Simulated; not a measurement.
# C6H19N3OZr: one molecule under many settings

How do the results and run time of C6H19N3OZr respond when the settings are drawn wide?

The runs use an electronic-structure code, Gaussian basis; the settings change from run to run.

## Step 1: The relaxed structure

An earlier PBE0-D4 in a triple-zeta def2 set relaxation fixed the geometry. Zr takes a core potential in def2 sets; no spin-orbit term is included.

30 atoms, charge 0, spin multiplicity 1.

Atoms are counted from 1 here; the program's logs count them from 0.

Bond lengths: C1–N2 1.442 Å, C1–H12 1.101 Å, C1–H13 1.097 Å, C1–H14 1.101 Å, N2–C3 1.438 Å, N2–Zr4 2.043 Å, C3–H15 1.092 Å, C3–H16 1.101 Å, C3–H17 1.101 Å, Zr4–O5 1.955 Å, Zr4–N6 2.044 Å, Zr4–N9 2.045 Å, O5–H18 0.951 Å, N6–C7 1.438 Å, N6–C8 1.442 Å, C7–H19 1.101 Å, C7–H20 1.092 Å, C7–H21 1.101 Å and more. Angles: N2–C1–H12 111.8°, N2–C1–H13 111.1°, N2–C1–H14 112.1°, H12–C1–H13 107.0°, H12–C1–H14 107.4°, H13–C1–H14 107.1°, C1–N2–C3 112.6°, C1–N2–Zr4 116.9°, C3–N2–Zr4 130.4°, N2–C3–H15 110.5°, N2–C3–H16 111.6°, N2–C3–H17 111.9°, H15–C3–H16 107.8°, H15–C3–H17 107.9°, H16–C3–H17 106.9°, N2–Zr4–O5 111.8°, N2–Zr4–N6 106.2°, N2–Zr4–N9 107.1° and more.

## Step 2: B97M-V/def2-SVP

This run has multiplicity 3, the search for lower states set to off.

Input file in.yaml:

```yaml
crystal:
  periodic: [false, false, false]
  atoms:
    - {symbol: C, position_ang: [-2.912253, -0.605313, -0.644215]}
    - {symbol: N, position_ang: [-1.564693, -1.024984, -0.347663]}
    - {symbol: C, position_ang: [-1.488903, -2.411071, 0.029048]}
    - {symbol: Zr, position_ang: [-0.082470, 0.351110, -0.639037]}
    - {symbol: O, position_ang: [-0.284726, 1.287260, -2.342905]}
    - {symbol: N, position_ang: [-0.142178, 1.604286, 0.974104]}
    - {symbol: C, position_ang: [-0.952149, 1.586703, 2.161904]}
    - {symbol: C, position_ang: [0.716229, 2.761267, 0.904956]}
    - {symbol: N, position_ang: [1.697013, -0.651321, -0.531980]}
    - {symbol: C, position_ang: [2.115439, -1.388251, -1.699211]}
    - {symbol: C, position_ang: [2.677293, -0.683364, 0.520308]}
    - {symbol: H, position_ang: [-3.574018, -0.706047, 0.229562]}
    - {symbol: H, position_ang: [-2.939189, 0.448412, -0.948224]}
    - {symbol: H, position_ang: [-3.357970, -1.189678, -1.463748]}
    - {symbol: H, position_ang: [-0.454087, -2.696516, 0.229924]}
    - {symbol: H, position_ang: [-2.077239, -2.617786, 0.936338]}
    - {symbol: H, position_ang: [-1.875801, -3.072934, -0.761734]}
    - {symbol: H, position_ang: [-0.396900, 1.875958, -3.081279]}
    - {symbol: H, position_ang: [-0.335365, 1.564520, 3.073638]}
    - {symbol: H, position_ang: [-1.594444, 0.703674, 2.172164]}
    - {symbol: H, position_ang: [-1.596725, 2.476892, 2.232897]}
    - {symbol: H, position_ang: [1.312648, 2.755742, -0.016575]}
    - {symbol: H, position_ang: [1.426331, 2.796125, 1.745322]}
    - {symbol: H, position_ang: [0.146874, 3.703289, 0.915545]}
    - {symbol: H, position_ang: [1.362670, -1.327505, -2.494347]}
    - {symbol: H, position_ang: [2.266785, -2.455647, -1.476938]}
    - {symbol: H, position_ang: [3.058451, -1.002547, -2.116363]}
    - {symbol: H, position_ang: [3.644095, -0.268835, 0.193501]}
    - {symbol: H, position_ang: [2.869753, -1.711102, 0.865204]}
    - {symbol: H, position_ang: [2.335531, -0.102335, 1.379803]}
basis:
  gaussian: {orbitals: def2-SVP}
magnetization: {spin_polarized: true, initial_magnetization: 2}
hamiltonian: {xc: {name: B97M-V}}
scf: {lower_state_search: off}
output: {forces: true}
```

The run is started by

```sh
> dft run in.yaml --threads 11 --pin off --events-out ev --progress --plain --max-ram 174080MiB --backend cpu
```

The log of the run, shortened:

```text
Functional definition: B97M-V
  name "B97M-V"
  cite "Mardirossian & Head-Gordon, J. Chem. Phys. 142, 074111 (2015) doi:10.1063/1.4907719"
  cite "Becke, J. Chem. Phys. 107, 8554 (1997) doi:10.1063/1.475007"
  cite "Vydrov & Van Voorhis, J. Chem. Phys. 133, 244103 (2010) doi:10.1063/1.3521275"
  # Of w^i u^j: cxij and so on, Table III.
[...]
  gx(w, u) = cx00 + cx01*u + cx02*u^2 + (cx10 + cx11*u)*w
  gss(w, u) = css00 + css02*u^2 + css10*w + (css32*w^3 + css42*w^4)*u^2
  gos(w, u) = cos00 + cos01*u + cos03*u^3 + cos10*w + cos32*w^3*u^2
[...]
      + integral(e_c_pw_mod_opposite_spin*gos(b97_w_opposite, b97_u_opposite)) + vv10(b, c)
[...]
2987 factors; their error is unknown
[...]
mean field -14317.85738070 eV, -526.1715537484 hartree, gradient 2.0e-6 eV, S^2 2.005242; 0 other end points of the search recorded, 0 dependent functions left out
[...]
reference -14317.85754169 eV, -526.1715596649 hartree; 49, 47 occupied and 217, 219 virtual orbitals, 2987 factors
Total energy: -14317.85754169 eV, -526.1715596649 hartree
Atom 0 at    -2.912253    -0.605313    -0.644215 Å, force     0.405019     0.106792    -0.158705 eV/Å
Atom 1 at    -1.564693    -1.024984    -0.347663 Å, force    -1.986983    -2.288251    -0.714185 eV/Å
Atom 2 at    -1.488903    -2.411071     0.029048 Å, force     0.209283     0.466519     0.016470 eV/Å
Atom 3 at    -0.082470     0.351110    -0.639037 Å, force    -0.153411     0.683969    -1.222266 eV/Å
[...]
Atom 15 at    -2.077239    -2.617786     0.936338 Å, force    -0.280269     0.000720     0.309091 eV/Å
Atom 16 at    -1.875801    -3.072934    -0.761734 Å, force    -0.034712     0.012643    -0.076474 eV/Å
Atom 17 at    -0.396900     1.875958    -3.081279 Å, force    -0.117290     0.118773    -0.128905 eV/Å
Atom 18 at    -0.335365     1.564520     3.073638 Å, force     0.100222     0.069673     0.143140 eV/Å
Atom 19 at    -1.594444     0.703674     2.172164 Å, force    -0.115617    -0.123473    -0.046797 eV/Å
Atom 20 at    -1.596725     2.476892     2.232897 Å, force    -0.165376     0.247397    -0.049822 eV/Å
Atom 21 at     1.312648     2.755742    -0.016575 Å, force     0.039072    -0.026730    -0.100703 eV/Å
Atom 22 at     1.426331     2.796125     1.745322 Å, force     0.105766     0.112618     0.135445 eV/Å
Atom 23 at     0.146874     3.703289     0.915545 Å, force    -0.057831     0.110824     0.073306 eV/Å
Atom 24 at     1.362670    -1.327505    -2.494347 Å, force    -0.112342     0.028283    -0.031186 eV/Å
Atom 25 at     2.266785    -2.455647    -1.476938 Å, force     0.063020    -0.211535     0.067032 eV/Å
Atom 26 at     3.058451    -1.002547    -2.116363 Å, force     0.178888     0.040308    -0.016376 eV/Å
Atom 27 at     3.644095    -0.268835     0.193501 Å, force     0.105616     0.049689    -0.053177 eV/Å
Atom 28 at     2.869753    -1.711102     0.865204 Å, force     0.125762    -0.099318     0.048966 eV/Å
Atom 29 at     2.335531    -0.102335     1.379803 Å, force    -0.065574     0.099546     0.170648 eV/Å
Dipole moment:     0.298443     0.046753     0.120064 e Å
Checks for a lower state left out: stability, starts, cluster_reference, orbital_swaps, neighbouring_geometries, increment
```

Run time: 13 s. Hardware: 11 threads of AMD EPYC 7R13, shared host.

Largest force 3.114 eV/Å, dipole 1.56 D, ⟨S²⟩ 2.005.

## Step 3: LC-wPBE/def2-TZVPD

Set apart from the defaults: the search for lower states set to off.

in.yaml: that of step 2 with these lines changed.

```diff
@@ -34,5 +34,4 @@
 basis:
-  gaussian: {orbitals: def2-SVP}
-magnetization: {spin_polarized: true, initial_magnetization: 2}
-hamiltonian: {xc: {name: B97M-V}}
+  gaussian: {orbitals: def2-TZVPD}
+hamiltonian: {xc: {name: LC-wPBE}}
 scf: {lower_state_search: off}
```

The run is started by

```sh
> dft run in.yaml --threads 11 --pin off --events-out ev --progress --plain --max-ram 174080MiB --backend cuda --devices 0, --max-vram 75GiB
```

The log of the run, shortened:

```text
Functional definition: LC-wPBE
  name "LC-wPBE"
  cite "Vydrov & Scuseria, J. Chem. Phys. 125, 234109 (2006) doi:10.1063/1.2409292"
  cite "Heyd & Scuseria, J. Chem. Phys. 120, 7274 (2004) doi:10.1063/1.1668634"
  cite "Ernzerhof & Perdew, J. Chem. Phys. 109, 3313 (1998) doi:10.1063/1.476928"
  cite "Perdew, Burke & Ernzerhof, Phys. Rev. Lett. 77, 3865 (1996) doi:10.1103/PhysRevLett.77.3865"
  parent pbe
[...]
3055 factors; their error is unknown
1541 factors; integrals over basis functions are off by at most 6.7e-6 eV
[...]
mean field -14331.09127249 eV, -526.6578903014 hartree, gradient 7.6e-6 eV, S^2 0.000000; 0 other end points of the search recorded, 0 dependent functions left out
[...]
reference -14331.09127250 eV, -526.6578903020 hartree; 48, 48 occupied and 536, 536 virtual orbitals, 3055 factors
Total energy: -14331.09127250 eV, -526.6578903020 hartree
[...]
Atom 22 at     1.426331     2.796125     1.745322 Å, force    -0.048445    -0.007646    -0.060162 eV/Å
Atom 23 at     0.146874     3.703289     0.915545 Å, force     0.033909    -0.071990    -0.007572 eV/Å
Atom 24 at     1.362670    -1.327505    -2.494347 Å, force     0.036835    -0.009868     0.019019 eV/Å
Atom 25 at     2.266785    -2.455647    -1.476938 Å, force    -0.015619     0.075639    -0.014314 eV/Å
Atom 26 at     3.058451    -1.002547    -2.116363 Å, force    -0.074326    -0.019264     0.031914 eV/Å
Atom 27 at     3.644095    -0.268835     0.193501 Å, force    -0.078872    -0.022680     0.017373 eV/Å
Atom 28 at     2.869753    -1.711102     0.865204 Å, force    -0.021551     0.071249    -0.022107 eV/Å
Atom 29 at     2.335531    -0.102335     1.379803 Å, force     0.027883    -0.028056    -0.030975 eV/Å
Dipole moment:    -0.013786     0.096585    -0.055415 e Å
Checks for a lower state left out: stability, starts, cluster_reference, orbital_swaps, neighbouring_geometries, increment
```

It took 6.5 s on 1 × H100 with 11 threads of AMD EPYC 7R13, shared host.

Largest force 0.191 eV/Å, dipole 0.54 D.

## Step 4: B97M-V/def2-SVP

in.yaml: that of step 3 with these lines changed.

```diff
@@ -34,5 +34,4 @@
 basis:
-  gaussian: {orbitals: def2-TZVPD}
-hamiltonian: {xc: {name: LC-wPBE}}
-scf: {lower_state_search: off}
+  gaussian: {orbitals: def2-SVP}
+hamiltonian: {xc: {name: B97M-V}}
 output: {forces: true}
```

The run is started by

```sh
> dft run in.yaml --threads 11 --pin off --events-out ev --progress --plain --max-ram 174080MiB --backend cpu
```

The log of the run, shortened:

```text
Functional definition: B97M-V
  name "B97M-V"
  cite "Mardirossian & Head-Gordon, J. Chem. Phys. 142, 074111 (2015) doi:10.1063/1.4907719"
  cite "Becke, J. Chem. Phys. 107, 8554 (1997) doi:10.1063/1.475007"
  cite "Vydrov & Van Voorhis, J. Chem. Phys. 133, 244103 (2010) doi:10.1063/1.3521275"
  # Of w^i u^j: cxij and so on, Table III.
[...]
  gx(w, u) = cx00 + cx01*u + cx02*u^2 + (cx10 + cx11*u)*w
  gss(w, u) = css00 + css02*u^2 + css10*w + (css32*w^3 + css42*w^4)*u^2
  gos(w, u) = cos00 + cos01*u + cos03*u^3 + cos10*w + cos32*w^3*u^2
[...]
      + integral(e_c_pw_mod_opposite_spin*gos(b97_w_opposite, b97_u_opposite)) + vv10(b, c)
2987 factors; their error is unknown
[...]
mean field -14322.32746620 eV, -526.3358263606 hartree, gradient 6.1e-5 eV, S^2 0.000000; 0 other end points of the search recorded, 0 dependent functions left out
[...]
Atom 20 at    -1.596725     2.476892     2.232897 Å, force    -0.106942     0.123525     0.051597 eV/Å
Atom 21 at     1.312648     2.755742    -0.016575 Å, force     0.089499    -0.007880    -0.120605 eV/Å
Atom 22 at     1.426331     2.796125     1.745322 Å, force     0.122861     0.046653     0.112568 eV/Å
Atom 23 at     0.146874     3.703289     0.915545 Å, force    -0.049798     0.170407     0.006610 eV/Å
Atom 24 at     1.362670    -1.327505    -2.494347 Å, force    -0.107073    -0.002749    -0.104303 eV/Å
Atom 25 at     2.266785    -2.455647    -1.476938 Å, force     0.038362    -0.164339    -0.010920 eV/Å
Atom 26 at     3.058451    -1.002547    -2.116363 Å, force     0.147342     0.024148    -0.090711 eV/Å
Atom 27 at     3.644095    -0.268835     0.193501 Å, force     0.164323     0.046766    -0.013179 eV/Å
Atom 28 at     2.869753    -1.711102     0.865204 Å, force     0.062668    -0.133583     0.074496 eV/Å
Atom 29 at     2.335531    -0.102335     1.379803 Å, force    -0.033747     0.079641     0.130960 eV/Å
Dipole moment:    -0.018136     0.106907    -0.068819 e Å
```

Wall time 9.5 s (11 threads of AMD EPYC 7R13, shared host).

Largest force 0.313 eV/Å, dipole 0.62 D.

## Step 5: B3LYP/def2-SVP

Options: charge +1, multiplicity 2, D3(BJ) with three-body dispersion, relativity set to scalar.

in.yaml: that of step 4 with these lines changed.

```diff
@@ -35,3 +35,4 @@
   gaussian: {orbitals: def2-SVP}
-hamiltonian: {xc: {name: B97M-V}}
-output: {forces: true}
+total_charge: 1
+magnetization: {spin_polarized: true, initial_magnetization: 1}
+hamiltonian: {xc: {name: B3LYP}, dispersion: d3bjatm, pseudopotentials: {relativity: scalar}}
```

Launched as before.

The log of the run, shortened:

```text
Functional definition: B3LYP
  name "B3LYP"
  cite "Stephens, Devlin, Chabalowski & Frisch, J. Phys. Chem. 98, 11623 (1994) doi:10.1021/j100096a001"
  cite "Becke, Phys. Rev. A 38, 3098 (1988) doi:10.1103/PhysRevA.38.3098"
  cite "Lee, Yang & Parr, Phys. Rev. B 37, 785 (1988) doi:10.1103/PhysRevB.37.785"
  cite "Vosko, Wilk & Nusair, Can. J. Phys. 58, 1200 (1980) doi:10.1139/p80-159"
[...]
3031 factors; their error is unknown
[...]
mean field -14322.98964058 eV, -526.3601608203 hartree, gradient 1.4e-5 eV, S^2 0.773034; 6 other end points of the search recorded, 0 dependent functions left out
reference -14322.99008521 eV, -526.3601771600 hartree; 48, 47 occupied and 218, 219 virtual orbitals, 3031 factors
Total energy: -14324.40987102 eV, -526.4123533264 hartree
Relativity: scalar
```

It took 17 s on 11 threads of AMD EPYC 7R13, shared host; peak memory 2 GiB.

⟨S²⟩ 0.773.

## Step 6: HF/def2-TZVPD

Set apart from the defaults: atoms shaken by 0.03 Å, relativity set to none.

Input file in.yaml:

```yaml
crystal:
  periodic: [false, false, false]
  atoms:
    - {symbol: C, position_ang: [-2.855406, -0.600397, -0.673273]}
    - {symbol: N, position_ang: [-1.578994, -1.025378, -0.332202]}
    - {symbol: C, position_ang: [-1.499047, -2.394304, 0.050007]}
    - {symbol: Zr, position_ang: [-0.086733, 0.381545, -0.607610]}
    - {symbol: O, position_ang: [-0.321989, 1.315175, -2.355632]}
    - {symbol: N, position_ang: [-0.168493, 1.618813, 0.974546]}
    - {symbol: C, position_ang: [-0.900380, 1.603336, 2.200543]}
    - {symbol: C, position_ang: [0.738820, 2.723832, 0.890067]}
    - {symbol: N, position_ang: [1.720877, -0.607624, -0.532305]}
    - {symbol: C, position_ang: [2.076128, -1.365925, -1.746785]}
    - {symbol: C, position_ang: [2.735032, -0.668029, 0.499286]}
    - {symbol: H, position_ang: [-3.564340, -0.723338, 0.205194]}
    - {symbol: H, position_ang: [-2.876939, 0.446594, -0.953815]}
    - {symbol: H, position_ang: [-3.348025, -1.176620, -1.487265]}
    - {symbol: H, position_ang: [-0.489761, -2.671642, 0.231777]}
    - {symbol: H, position_ang: [-2.028339, -2.625839, 0.920184]}
    - {symbol: H, position_ang: [-1.897803, -3.127245, -0.776005]}
    - {symbol: H, position_ang: [-0.406513, 1.856949, -3.064154]}
    - {symbol: H, position_ang: [-0.336119, 1.575725, 3.117536]}
    - {symbol: H, position_ang: [-1.574384, 0.681978, 2.210747]}
    - {symbol: H, position_ang: [-1.602541, 2.410547, 2.301531]}
    - {symbol: H, position_ang: [1.273733, 2.781821, 0.059815]}
    - {symbol: H, position_ang: [1.372312, 2.809523, 1.768014]}
    - {symbol: H, position_ang: [0.156246, 3.663391, 0.913023]}
    - {symbol: H, position_ang: [1.417237, -1.251835, -2.493481]}
    - {symbol: H, position_ang: [2.328200, -2.483242, -1.499730]}
    - {symbol: H, position_ang: [3.049517, -1.025445, -2.080527]}
    - {symbol: H, position_ang: [3.644682, -0.294903, 0.228140]}
    - {symbol: H, position_ang: [2.873314, -1.730411, 0.835712]}
    - {symbol: H, position_ang: [2.316426, -0.102534, 1.389689]}
basis:
  gaussian: {orbitals: def2-TZVPD}
hamiltonian: {xc: {name: HF}, pseudopotentials: {relativity: none}}
```

The run is started by

```sh
> dft run in.yaml --threads 11 --pin off --events-out ev --progress --plain --max-ram 174080MiB --backend cuda --devices 0, --max-vram 75GiB
```

The log of the run:

```text
Functional definition: HF
  name "HF"
  cite "Fock, Z. Phys. 61, 126 (1930) doi:10.1007/BF01340294"
  parent pbe
  exchange = exact_x
  correlation = 0
3742 factors; their error is unknown
mean field evaluation 1: about -14226.3858 eV, gradient 7.5e1 eV
mean field evaluation 2: about -14234.1627 eV, gradient 4.9e1 eV
mean field evaluation 4: about -14238.7925 eV, gradient 1.7e0 eV
mean field evaluation 8: about -14238.8034 eV, gradient 4.4e-2 eV
mean field -14239.03259117 eV, -523.2747961625 hartree, gradient 2.6e-5 eV, S^2 0.000000; 0 other end points of the search recorded, 0 dependent functions left out
reference -14239.03259117 eV, -523.2747961625 hartree; 48, 48 occupied and 536, 536 virtual orbitals, 3742 factors
Total energy: -14239.03259117 eV, -523.2747961625 hartree
```

It took 3 s on 1 × H100 with 11 threads of AMD EPYC 7R13, shared host.

## Step 7: PBEsol/def2-SVP

Set apart from the defaults: atoms shaken by 0.08 Å, density fitting with def2-universal-jkfit.

Input file in.yaml:

```yaml
crystal:
  periodic: [false, false, false]
  atoms:
    - {symbol: C, position_ang: [-2.918949, -0.610303, -0.602390]}
    - {symbol: N, position_ang: [-1.608914, -1.137094, -0.455253]}
    - {symbol: C, position_ang: [-1.524564, -2.469159, 0.037887]}
    - {symbol: Zr, position_ang: [-0.044982, 0.364027, -0.647860]}
    - {symbol: O, position_ang: [-0.221064, 1.351545, -2.398412]}
    - {symbol: N, position_ang: [-0.119260, 1.659599, 0.919207]}
    - {symbol: C, position_ang: [-1.042847, 1.554021, 2.193147]}
    - {symbol: C, position_ang: [0.788375, 2.771120, 0.896185]}
    - {symbol: N, position_ang: [1.685029, -0.566500, -0.633328]}
    - {symbol: C, position_ang: [2.087025, -1.433543, -1.756553]}
    - {symbol: C, position_ang: [2.738978, -0.742401, 0.588972]}
    - {symbol: H, position_ang: [-3.483375, -0.733553, 0.295876]}
    - {symbol: H, position_ang: [-2.984424, 0.490685, -1.057406]}
    - {symbol: H, position_ang: [-3.312554, -1.112495, -1.516718]}
    - {symbol: H, position_ang: [-0.449719, -2.527029, 0.247866]}
    - {symbol: H, position_ang: [-2.147771, -2.637560, 1.089145]}
    - {symbol: H, position_ang: [-1.841775, -3.039131, -0.830224]}
    - {symbol: H, position_ang: [-0.433494, 1.825307, -3.173573]}
    - {symbol: H, position_ang: [-0.235097, 1.541784, 2.995243]}
    - {symbol: H, position_ang: [-1.660179, 0.793111, 2.081475]}
    - {symbol: H, position_ang: [-1.634279, 2.413464, 2.359304]}
    - {symbol: H, position_ang: [1.374425, 2.648469, 0.003872]}
    - {symbol: H, position_ang: [1.475405, 2.831410, 1.689681]}
    - {symbol: H, position_ang: [0.151827, 3.608119, 0.912208]}
    - {symbol: H, position_ang: [1.318373, -1.220897, -2.600827]}
    - {symbol: H, position_ang: [2.228019, -2.552468, -1.538805]}
    - {symbol: H, position_ang: [3.025267, -1.138495, -2.085851]}
    - {symbol: H, position_ang: [3.674550, -0.330078, 0.355407]}
    - {symbol: H, position_ang: [2.927021, -1.699119, 0.962919]}
    - {symbol: H, position_ang: [2.278360, -0.086868, 1.480171]}
basis:
  gaussian: {orbitals: def2-SVP, fitting: {mean_field: def2-universal-jkfit}}
hamiltonian: {xc: {name: PBEsol}}
```

The run is started by

```sh
> dft run in.yaml --threads 11 --pin off --events-out ev --progress --plain --max-ram 174080MiB --backend cpu
```

The log of the run:

```text
Functional definition: PBEsol
  name "PBEsol"
  cite "Perdew et al., Phys. Rev. Lett. 100, 136406 (2008) doi:10.1103/PhysRevLett.100.136406"
  cite "Perdew, Burke & Ernzerhof, Phys. Rev. Lett. 77, 3865 (1996) doi:10.1103/PhysRevLett.77.3865"
  parent pbesol
  exchange = pbesol_x
  correlation = pbesol_c
1355 factors; integrals over basis functions are off by at most 3.0e-1 eV
mean field evaluation 1: about -14213.7717 eV, gradient 1.2e2 eV
mean field evaluation 2: about -14003.9325 eV, gradient 3.1e2 eV
mean field evaluation 4: about -14247.8082 eV, gradient 2.6e1 eV
mean field evaluation 8: about -14249.4763 eV, gradient 5.9e-1 eV
mean field evaluation 16: about -14249.4759 eV, gradient 2.0e-4 eV
mean field -14249.47585320 eV, -523.6585789634 hartree, gradient 2.5e-5 eV, S^2 0.000000; 0 other end points of the search recorded, 0 dependent functions left out
reference -14249.47594804 eV, -523.6585824488 hartree; 48, 48 occupied and 218, 218 virtual orbitals, 1355 factors
Total energy: -14249.47594804 eV, -523.6585824488 hartree
```

Wall time 1.9 s (11 threads of AMD EPYC 7R13, shared host).

[end of part 1 of 2]
